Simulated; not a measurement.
# Li2O: a point defect seen from the nuclei (Cs on a Li site)

Aim: the field gradients at and around a point defect: Cs on a Li site in Li2O, cell charge 0. The cell is a supercell built from a computed entry of the Materials Project. Planned: a single point, then a relaxation, then a check of width with dispersion, then r2SCAN.

Method: DFT, PBE, plane-wave PAW, default files, scalar-relativistic, as far as a step names no other.

1 further run of the same task is left out (it didn't finish).

### 1 The system as given

It takes space group F-43m (No. 216, cubic). Conventional cell: a = 9.307 Å, b = 9.307 Å, c = 9.307 Å, α = 90.00°, β = 90.00°, γ = 90.00°. Cs (site symmetry -43m) has 4 O at 2.02 Å as nearest neighbours. Li (site symmetry 2mm) has 4 O at 2.02 Å as nearest neighbours. Around Li (site symmetry -43m) lie 4 O at 2.02 Å. O (site symmetry 3m) is surrounded by 8 Li at 2.02 Å. Around O (site symmetry 3m) lie 1 Cs at 2.02 Å and 7 Li at 2.02 Å.

Structure file:

```cif
data_structure
_symmetry_space_group_name_H-M 'P 1'
_symmetry_Int_Tables_number 1
_cell_length_a 6.5813
_cell_length_b 6.5813
_cell_length_c 6.5813
_cell_angle_alpha 60.000
_cell_angle_beta 60.000
_cell_angle_gamma 60.000
_cell_volume 201.57
loop_
_atom_site_label
_atom_site_type_symbol
_atom_site_fract_x
_atom_site_fract_y
_atom_site_fract_z
_atom_site_occupancy
Cs1 Cs 0.37500 0.37500 0.37500 1
Li1 Li 0.37500 0.37500 0.87500 1
Li2 Li 0.37500 0.87500 0.37500 1
Li3 Li 0.37500 0.87500 0.87500 1
Li4 Li 0.87500 0.37500 0.37500 1
Li5 Li 0.87500 0.37500 0.87500 1
Li6 Li 0.87500 0.87500 0.37500 1
Li7 Li 0.87500 0.87500 0.87500 1
Li8 Li 0.12500 0.12500 0.12500 1
Li9 Li 0.12500 0.12500 0.62500 1
Li10 Li 0.12500 0.62500 0.12500 1
Li11 Li 0.12500 0.62500 0.62500 1
Li12 Li 0.62500 0.12500 0.12500 1
Li13 Li 0.62500 0.12500 0.62500 1
Li14 Li 0.62500 0.62500 0.12500 1
Li15 Li 0.62500 0.62500 0.62500 1
O1 O 0.00000 0.00000 0.00000 1
O2 O 0.00000 0.00000 0.50000 1
O3 O 0.00000 0.50000 0.00000 1
O4 O 0.00000 0.50000 0.50000 1
O5 O 0.50000 0.00000 0.00000 1
O6 O 0.50000 0.00000 0.50000 1
O7 O 0.50000 0.50000 0.00000 1
O8 O 0.50000 0.50000 0.50000 1
```

Atom 1 of the input is the impurity.

### 2 First run, atoms as given

input.yaml reads:

```yaml
crystal:
  lattice:
    - [0.0, 4.6537087638, 4.6537087638]
    - [4.6537087638, 0.0, 4.6537087638]
    - [4.6537087638, 4.6537087638, 0.0]
  atoms:
    - { symbol: Cs, position: [0.375, 0.375, 0.375] }
    - { symbol: Li, position: [0.375, 0.375, 0.875] }
    - { symbol: Li, position: [0.375, 0.875, 0.375] }
    - { symbol: Li, position: [0.375, 0.875, 0.875] }
    - { symbol: Li, position: [0.875, 0.375, 0.375] }
    - { symbol: Li, position: [0.875, 0.375, 0.875] }
    - { symbol: Li, position: [0.875, 0.875, 0.375] }
    - { symbol: Li, position: [0.875, 0.875, 0.875] }
    - { symbol: Li, position: [0.125, 0.125, 0.125] }
    - { symbol: Li, position: [0.125, 0.125, 0.625] }
    - { symbol: Li, position: [0.125, 0.625, 0.125] }
    - { symbol: Li, position: [0.125, 0.625, 0.625] }
    - { symbol: Li, position: [0.625, 0.125, 0.125] }
    - { symbol: Li, position: [0.625, 0.125, 0.625] }
    - { symbol: Li, position: [0.625, 0.625, 0.125] }
    - { symbol: Li, position: [0.625, 0.625, 0.625] }
    - { symbol: O, position: [0.0, 0.0, 0.0] }
    - { symbol: O, position: [0.0, 0.0, 0.5] }
    - { symbol: O, position: [0.0, 0.5, 0.0] }
    - { symbol: O, position: [0.0, 0.5, 0.5] }
    - { symbol: O, position: [0.5, 0.0, 0.0] }
    - { symbol: O, position: [0.5, 0.0, 0.5] }
    - { symbol: O, position: [0.5, 0.5, 0.0] }
    - { symbol: O, position: [0.5, 0.5, 0.5] }
kpoints:
  mp_grid: { grid: [4, 4, 4] }
scf:
  occupations: { method: fermi_dirac, width: 0.01 }
hamiltonian:
  xc: pbe
  pseudopotentials: { kind: paw }
output:
  forces: true
  stress: true
  populations: true
  efg:
    quadrupole_moments_barn: { Cs: -0.00343, Li: -0.0401, O: -0.02558 }
    contact_densities: true
```

The run is started by

```sh
$ dft run input.yaml --threads 1 --pin off --max-ram 2560MiB --backend cpu --events-out ev --progress --plain --runs-dir out
```

Standard output:

```text
Warning: RAYON_NUM_THREADS=1 ignored (pool sized by the plan → 1); use --threads N
Cs: output.efg is read without spin–orbit coupling, which moves field gradients at and beside such atoms by some per cent and up to a factor of two; PAW files take it under magnetization.noncollinear and magnetization.spin_orbit
Engine: dft, aarch64-unknown-linux-gnu
Pseudopotentials: kind: paw
Pseudopotential: Cs, paw, valence charge 9, recommended cutoff 420 eV (normal), Cs.paw
Pseudopotential: Li, paw, valence charge 3, recommended cutoff 420 eV (normal), Li.paw
Pseudopotential: O, paw, valence charge 6, recommended cutoff 420 eV (normal), O.paw
Functional definition: PBE
  parameter kappa = 0.804
  parameter beta = 0.06672455060314922
  exchange = pbe_x(kappa = kappa, mu = beta*pi^2/3)
  correlation = pbe_c(beta = beta)
Crystal: 24 atoms, lattice volume = 201.571 Å³
Basis set: ecut = 420 eV, 3839 PW (Γ), exchange–correlation on 90×90×90 points (8 copies of the dense FFT grid, shifted against one another)
Bands: 75, of which v1, the nominal top of the filled ones, is band 51 counted from 1 (50 counted from 0)
Symmetry: 24 space group operations
Space group: F-43m (ITA 216), of the structure as read, at distance tolerance 5.9e-5 Å
k-points: 8 of 64 (time reversal used)
Non-local potential: Cs, projectors of the file, l = 0: 3, l = 1: 2, l = 2: 2, l = 3: 2
Non-local potential: Li, projectors of the file, l = 0: 3, l = 1: 2, l = 2: 1
Non-local potential: O, projectors of the file, l = 0: 2, l = 1: 2, l = 2: 1
PAW form: soft (Blöchl's): semilocal exchange-correlation on the pseudo side does not see the compensation charge
PAW one-centre angular grid: Cs, 194 points (default); XC on 64 Gauss nodes
PAW one-centre angular grid: Li, 110 points (default); XC on 64 Gauss nodes
PAW one-centre angular grid: O, 110 points (default); XC on 64 Gauss nodes
Initial density: superposition of atomic densities (neutral atoms: chi_scale 0, normalization atom), corrected by the library's trained network
Initial wavefunctions: pseudopotential atomic-orbital guess
Functional: x = pbe(κ = 0.804, μ = 0.2195149727645171), c = pbe(β = 0.06672455060314922)
SCF iter   1: F=—  HF=-13290.202829 eV  |F-HF|=—  |Δ(HF+E_count)|=         —  Δρ=1.21e-2  dr2=3.57e-1  ethr=1.77e-3  ⟨swp⟩=7.8  Hψ=3052  notcnv=0  defer=56
preconditioner: auto → Resta (q_TF=auto, 2.435 Å⁻¹)  ε∞=3.2  [insulator: Δε(μ)=2.727 eV  Ē_g=14.680 eV  σ=0.010 eV  W_gap=1.00  n_scr=58 (ndim 8)  ℏωp=21.9 eV  f_vac=0.000  D(μ)=0.00/eV (n_scr^D=0)  ε∞_Penn≈3.2]
SCF iter   2: F=—  HF=-13290.129218 eV  |F-HF|=—  |Δ(HF+E_count)|=   7.36e-2  Δρ=5.58e-3  dr2=1.03e-1  ethr=3.50e-4  ⟨swp⟩=2.0  Hψ=756  notcnv=0  defer=132
SCF iter   3: F=—  HF=-13290.109253 eV  |F-HF|=—  |Δ(HF+E_count)|=   2.00e-2  Δρ=1.12e-3  dr2=6.40e-3  ethr=1.01e-4  ⟨swp⟩=2.5  Hψ=733  notcnv=0  defer=132
SCF iter   4: F=—  HF=-13290.107538 eV  |F-HF|=—  |Δ(HF+E_count)|=   1.71e-3  Δρ=4.23e-4  dr2=6.65e-4  ethr=6.27e-6  ⟨swp⟩=2.0  Hψ=800  notcnv=0  defer=132
SCF iter   5: F=—  HF=-13290.107328 eV  |F-HF|=—  |Δ(HF+E_count)|=   2.11e-4  Δρ=1.08e-4  dr2=3.79e-5  ethr=6.52e-7  ⟨swp⟩=2.0  Hψ=709  notcnv=0  defer=132
SCF iter   6: F=—  HF=-13290.107490 eV  |F-HF|=—  |Δ(HF+E_count)|=   1.63e-4  Δρ=3.27e-5  dr2=2.07e-6  ethr=3.71e-8  ⟨swp⟩=2.0  Hψ=854  notcnv=0  defer=132
SCF iter   7: F=-13290.107491 eV  HF=-13290.107491 eV  |F-HF|=1.25e-8  |Δ(HF+E_count)|=   6.14e-7  Δρ=6.07e-6  dr2=6.95e-8  ethr=9.80e-11  ⟨swp⟩=12.4  Hψ=3663  notcnv=0
SCF 1 converged in 7 iterations: F = -13290.107491 eV  dr2 = 6.95e-8
SCF converged after 7 iterations
Free energy (F): -13290.107491 eV
Harris-Foulkes:  -13290.107491 eV  (|F-HF|=1.25e-8)
Internal energy: -13290.107491 eV  (E = F + TS)
E sigma→0 (E₀):  -13290.107491 eV
Fermi energy:    8.435014 eV
--- Per-component energies (eV) ---
  E_band       = -1206.692171
  E_kinetic    = 1944.669282
  E_local      = -4546.855001  (includes V_loc(G=0)·N_el)
  E_nonlocal   = -75.822146
  E_hartree    = 1549.712504
  E_xc         = -956.750508
  E_vxc        = -1128.897847  (∫ρ·V_xc dr)
  E_paw        = -6650.299239  (= ΣΔE_a)
  E_vpaw       = -499.226715  (= ΣTr[D̂ρ^β])
  E_aug_tail   = 0.020665  (compensation charges beyond the density's cutoff)
  E_ewald      = -4554.783048
  E_smearing   = -0.000000  (= −TS)
  E_closure    = -0.000000  (closes the sum)
  Σ components = -13290.107491   (vs F -13290.107491, Δ=0.00e0)
--- Forces (eV/Å), atoms counted from 1 ---
  atom   1  Cs     0.00000000     0.00000000     0.00000000
  atom   2  Li     0.00000000    -0.00000000     0.07296589
  atom   3  Li     0.00000000     0.07296589    -0.00000000
  atom   4  Li    -0.07296589     0.00000000     0.00000000
  atom   5  Li     0.07296589     0.00000000     0.00000000
  atom   6  Li     0.00000000    -0.07296589    -0.00000000
  atom   7  Li     0.00000000    -0.00000000    -0.07296589
  atom   8  Li     0.00000000    -0.00000000     0.00000000
  atom   9  Li    -0.00000000     0.00000000     0.00000000
  atom  10  Li    -0.00000000     0.00000000    -1.10055759
  atom  11  Li    -0.00000000    -1.10055759     0.00000000
  atom  12  Li     1.10055759     0.00000000    -0.00000000
  atom  13  Li    -1.10055759     0.00000000    -0.00000000
  atom  14  Li    -0.00000000     1.10055759     0.00000000
  atom  15  Li    -0.00000000     0.00000000     1.10055759
  atom  16  Li     0.00000000    -0.00000000    -0.00000000
  atom  17  O      0.01585494     0.01585494     0.01585494
  atom  18  O     -0.01585494    -0.01585494     0.01585494
  atom  19  O     -0.01585494     0.01585494    -0.01585494
  atom  20  O      5.59337469    -5.59337469    -5.59337469
  atom  21  O      0.01585494    -0.01585494    -0.01585494
  atom  22  O     -5.59337469     5.59337469    -5.59337469
  atom  23  O     -5.59337469    -5.59337469     5.59337469
  atom  24  O      5.59337469     5.59337469     5.59337469
  max |Σ_I F_I| component: 1.78e-15 eV/Å
--- Stress (GPa, compression-positive) ---
       25.386462       0.000000      -0.000000
       -0.000000      25.386462       0.000000
       -0.000000       0.000000      25.386462
  P = ⅓ Tr σ = 25.3865 GPa (253.865 kbar)
--- PAW observables at the nuclei: V_zz in 10²¹ V/m², potentials from the cell's mean, atoms counted from 1 ---
  atom   1  Cs V_zz =    +0.000000   η = 0.0000   by run symmetry: forbidden   C_q = -0.0000 MHz
            electrostatic potential = -9376.837746 V   contact ρ = 1900672.004459 e/Å³
  atom   2  Li V_zz =    +0.064260   η = 0.8938   by run symmetry: allowed   C_q = -0.0623 MHz
            electrostatic potential = -169.112672 V   contact ρ = 94.686171 e/Å³
  atom   3  Li V_zz =    +0.064260   η = 0.8938   by run symmetry: allowed   C_q = -0.0623 MHz
            electrostatic potential = -169.112672 V   contact ρ = 94.686171 e/Å³
  atom   4  Li V_zz =    +0.064260   η = 0.8938   by run symmetry: allowed   C_q = -0.0623 MHz
            electrostatic potential = -169.112672 V   contact ρ = 94.686171 e/Å³
  atom   5  Li V_zz =    +0.064260   η = 0.8938   by run symmetry: allowed   C_q = -0.0623 MHz
            electrostatic potential = -169.112672 V   contact ρ = 94.686171 e/Å³
  atom   6  Li V_zz =    +0.064260   η = 0.8938   by run symmetry: allowed   C_q = -0.0623 MHz
            electrostatic potential = -169.112672 V   contact ρ = 94.686171 e/Å³
  atom   7  Li V_zz =    +0.064260   η = 0.8938   by run symmetry: allowed   C_q = -0.0623 MHz
            electrostatic potential = -169.112672 V   contact ρ = 94.686171 e/Å³
  atom   8  Li V_zz =    +0.000000   η = 0.0000   by run symmetry: forbidden   C_q = -0.0000 MHz
            electrostatic potential = -169.116383 V   contact ρ = 94.687462 e/Å³
  atom   9  Li V_zz =    +0.000000   η = 0.0000   by run symmetry: forbidden   C_q = -0.0000 MHz
            electrostatic potential = -169.121618 V   contact ρ = 94.689983 e/Å³
  atom  10  Li V_zz =    +0.121744   η = 0.2127   by run symmetry: allowed   C_q = -0.1180 MHz
            electrostatic potential = -168.762023 V   contact ρ = 94.701456 e/Å³
  atom  11  Li V_zz =    +0.121744   η = 0.2127   by run symmetry: allowed   C_q = -0.1180 MHz
            electrostatic potential = -168.762023 V   contact ρ = 94.701456 e/Å³
  atom  12  Li V_zz =    +0.121744   η = 0.2127   by run symmetry: allowed   C_q = -0.1180 MHz
            electrostatic potential = -168.762023 V   contact ρ = 94.701456 e/Å³
  atom  13  Li V_zz =    +0.121744   η = 0.2127   by run symmetry: allowed   C_q = -0.1180 MHz
            electrostatic potential = -168.762023 V   contact ρ = 94.701456 e/Å³
  atom  14  Li V_zz =    +0.121744   η = 0.2127   by run symmetry: allowed   C_q = -0.1180 MHz
            electrostatic potential = -168.762023 V   contact ρ = 94.701456 e/Å³
  atom  15  Li V_zz =    +0.121744   η = 0.2127   by run symmetry: allowed   C_q = -0.1180 MHz
            electrostatic potential = -168.762023 V   contact ρ = 94.701456 e/Å³
  atom  16  Li V_zz =    +0.000000   η = 0.0000   by run symmetry: forbidden   C_q = -0.0000 MHz
            electrostatic potential = -169.836238 V   contact ρ = 94.781759 e/Å³
  atom  17  O  V_zz =    -0.181516   η = 0.0000   by run symmetry: allowed   C_q = +0.1123 MHz
            electrostatic potential = -621.344809 V   contact ρ = 2155.266473 e/Å³
  atom  18  O  V_zz =    -0.181516   η = 0.0000   by run symmetry: allowed   C_q = +0.1123 MHz
            electrostatic potential = -621.344809 V   contact ρ = 2155.266473 e/Å³
  atom  19  O  V_zz =    -0.181516   η = 0.0000   by run symmetry: allowed   C_q = +0.1123 MHz
            electrostatic potential = -621.344809 V   contact ρ = 2155.266473 e/Å³
  atom  20  O  V_zz =    -2.805135   η = 0.0000   by run symmetry: allowed   C_q = +1.7350 MHz
            electrostatic potential = -622.267077 V   contact ρ = 2158.011016 e/Å³
  atom  21  O  V_zz =    -0.181516   η = 0.0000   by run symmetry: allowed   C_q = +0.1123 MHz
            electrostatic potential = -621.344809 V   contact ρ = 2155.266473 e/Å³
  atom  22  O  V_zz =    -2.805135   η = 0.0000   by run symmetry: allowed   C_q = +1.7350 MHz
            electrostatic potential = -622.267077 V   contact ρ = 2158.011016 e/Å³
  atom  23  O  V_zz =    -2.805135   η = 0.0000   by run symmetry: allowed   C_q = +1.7350 MHz
            electrostatic potential = -622.267077 V   contact ρ = 2158.011016 e/Å³
  atom  24  O  V_zz =    -2.805135   η = 0.0000   by run symmetry: allowed   C_q = +1.7350 MHz
            electrostatic potential = -622.267077 V   contact ρ = 2158.011016 e/Å³
--- Band table (eV; the first three rows and the last of 8) ---
  k-point 0: bands = ["-38.8707", "-38.8250", "-38.8250", "-38.8245", "-38.8245", "-38.8245", "-38.4893", "-38.4407", "-38.4407", "-38.4407", "-38.4296", "-38.4296", "-38.4248", "-38.3694", "-37.7933", "-15.6886", "-11.8272", "-11.8272", "-11.8272", "-10.9477", "-10.8115", "-10.8115", "-10.8115", "-8.9556", "-1.9364", "-1.9364", "-1.9364", "1.8216", "1.8216", "1.8216", "2.1271", "2.3741", "2.3741", "2.7388", "2.7388", "2.7388", "3.3315", "3.3315", "3.3315", "3.6719", "3.6719", "3.7565", "3.7565", "3.7565", "4.1481", "4.1481", "4.1481", "4.2974", "6.0244", "6.0244", "6.0244", "9.8161", "10.4511", "10.4511", "10.4511", "12.8893", "13.0251", "13.0251", "13.0251", "13.8040", "13.8040", "14.1146", "14.1146", "14.1146", "15.3737", "15.8205", "15.8205", "15.8205", "15.8595", "15.8595", "15.8595", "17.1998", "17.1998", "17.1998", "17.4703"]
  k-point 1: bands = ["-38.8642", "-38.8313", "-38.8254", "-38.8254", "-38.8242", "-38.8242", "-38.4906", "-38.4399", "-38.4390", "-38.4390", "-38.4312", "-38.4312", "-38.4238", "-38.3696", "-37.7933", "-15.6890", "-11.8434", "-11.8265", "-11.8265", "-10.9329", "-10.8261", "-10.8112", "-10.8112", "-8.9179", "-1.9679", "-1.9169", "-1.9169", "1.8757", "1.8785", "1.8785", "2.2904", "2.3567", "2.3567", "2.6841", "2.6841", "2.8458", "3.0348", "3.2786", "3.2786", "3.5421", "3.5421", "3.6174", "3.7065", "3.7065", "3.7118", "4.0955", "4.0955", "4.5888", "6.3095", "6.3524", "6.3524", "10.0993", "10.5855", "10.6566", "10.6566", "11.9933", "12.5007", "12.5007", "12.7285", "14.1849", "14.1849", "14.3903", "14.3903", "14.6510", "15.7066", "16.0033", "16.0033", "16.1133", "16.2842", "16.3511", "16.3511", "16.7125", "16.7385", "16.7385", "17.0869"]
  k-point 2: bands = ["-38.8508", "-38.8449", "-38.8256", "-38.8256", "-38.8241", "-38.8241", "-38.4919", "-38.4392", "-38.4351", "-38.4351", "-38.4351", "-38.4351", "-38.4227", "-38.3697", "-37.7933", "-15.6894", "-11.8592", "-11.8258", "-11.8258", "-10.9129", "-10.8459", "-10.8109", "-10.8109", "-8.8800", "-2.0043", "-1.8968", "-1.8968", "1.9325", "1.9325", "2.1978", "2.2540", "2.2699", "2.2699", "2.7876", "2.7876", "2.9650", "3.0149", "3.1093", "3.2005", "3.2005", "3.3321", "3.3321", "3.4170", "3.7172", "3.7172", "4.0255", "4.0255", "4.7515", "6.6401", "6.6771", "6.6771", "10.7058", "10.8788", "10.9012", "10.9012", "10.9325", "12.0665", "12.0665", "12.2897", "14.4424", "14.4424", "15.1134", "15.1134", "15.2910", "15.5653", "15.5653", "15.5973", "16.2238", "16.3069", "16.3069", "16.4877", "16.7649", "16.7649", "17.0219", "17.1095"]
  k-point 7: bands = ["-38.8448", "-38.8396", "-38.8347", "-38.8344", "-38.8212", "-38.8203", "-38.4938", "-38.4412", "-38.4366", "-38.4355", "-38.4344", "-38.4306", "-38.4208", "-38.3709", "-37.7933", "-15.6897", "-11.8684", "-11.8261", "-11.8256", "-10.8813", "-10.8807", "-10.8098", "-10.8084", "-8.8544", "-2.0760", "-1.8722", "-1.8494", "2.0895", "2.1142", "2.1381", "2.1409", "2.3849", "2.5376", "2.6863", "2.7350", "2.7448", "2.8431", "2.9858", "3.1082", "3.2918", "3.2955", "3.3890", "3.3952", "3.6115", "3.6505", "3.8073", "3.8323", "5.0837", "6.3856", "6.9341", "7.0281", "10.8690", "11.0152", "11.1217", "11.1854", "11.6034", "11.7324", "11.8899", "12.1339", "14.2582", "14.4752", "14.5310", "14.6628", "14.6702", "14.9683", "15.9248", "15.9368", "15.9437", "16.3980", "16.6116", "17.0531", "17.0601", "17.2532", "17.2790", "17.3581"]
--- Löwdin populations: 24 sites ---
  site symbol       q [e]
     0     Cs      7.4951
     1     Li      2.2914
     2     Li      2.2914
     3     Li      2.2914
     4     Li      2.2914
     5     Li      2.2914
     6     Li      2.2914
     7     Li      2.2747
     8     Li      2.2865
     9     Li      2.2914
    10     Li      2.2914
    11     Li      2.2914
    12     Li      2.2914
    13     Li      2.2914
    14     Li      2.2914
    15     Li      2.3154
    16      O      7.2710
    17      O      7.2710
    18      O      7.2710
    19      O      7.2931
    20      O      7.2710
    21      O      7.2931
    22      O      7.2931
    23      O      7.2931
  spilling = 0.018385 (of n_electrons = 102.000000)
```

Wall time 17 s (1 thread of Arm Neoverse V1, shared host); peak memory 0.48 GiB.

State: gap on the mesh 2.79 eV, largest force 9.688 eV/Å, pressure 25.4 GPa.

Site by site (atoms counted from 1):

| site | atoms | distance from the defect (Å) | V_zz (10²¹ V/m²) | η | C_Q (MHz) |
| --- | --- | --- | --- | --- | --- |
| Cs | 1 | 0.00 | 0.00 | – | 0 (¹³³Cs) |
| O20 | 20, 22, 23, 24 | 2.02 | -2.81 | 0.00 | 1.74 (¹⁷O) |
| Li10 | 10, 11, 12, 13, … | 2.33 | 0.12 | 0.21 | -0.118 (⁷Li) |
| Li2 | 2, 3, 4, 5, … | 3.29 | 0.064 | 0.89 | -0.062 (⁷Li) |
| O17 | 17, 18, 19, 21 | 3.86 | -0.18 | 0.00 | 0.112 (¹⁷O) |
| Li9 | 9 | 4.03 | 0.00 | – | 0 (⁷Li) |
| Li16 | 16 | 4.03 | 0.00 | – | 0 (⁷Li) |
| Li8 | 8 | 4.65 | 0.00 | – | 0 (⁷Li) |

C_Q = eQV_zz/h, which is 24.18 MHz for Q = 1 b and V_zz = 10²¹ V/m²; η = (V_xx − V_yy)/V_zz. Nuclear quadrupole moments: year-2017 set (Pyykkö).

Direction of the V_zz axis (Cartesian unit vector):

| site | atom | x | y | z |
| --- | --- | --- | --- | --- |
| Li2 | 2 | 0.71 | 0.71 | 0.00 |
| Li10 | 10 | 0.00 | 0.00 | 1.00 |
| O17 | 17 | 0.58 | 0.58 | 0.58 |
| O20 | 20 | 0.58 | -0.58 | -0.58 |

[end of part 1 of 4]
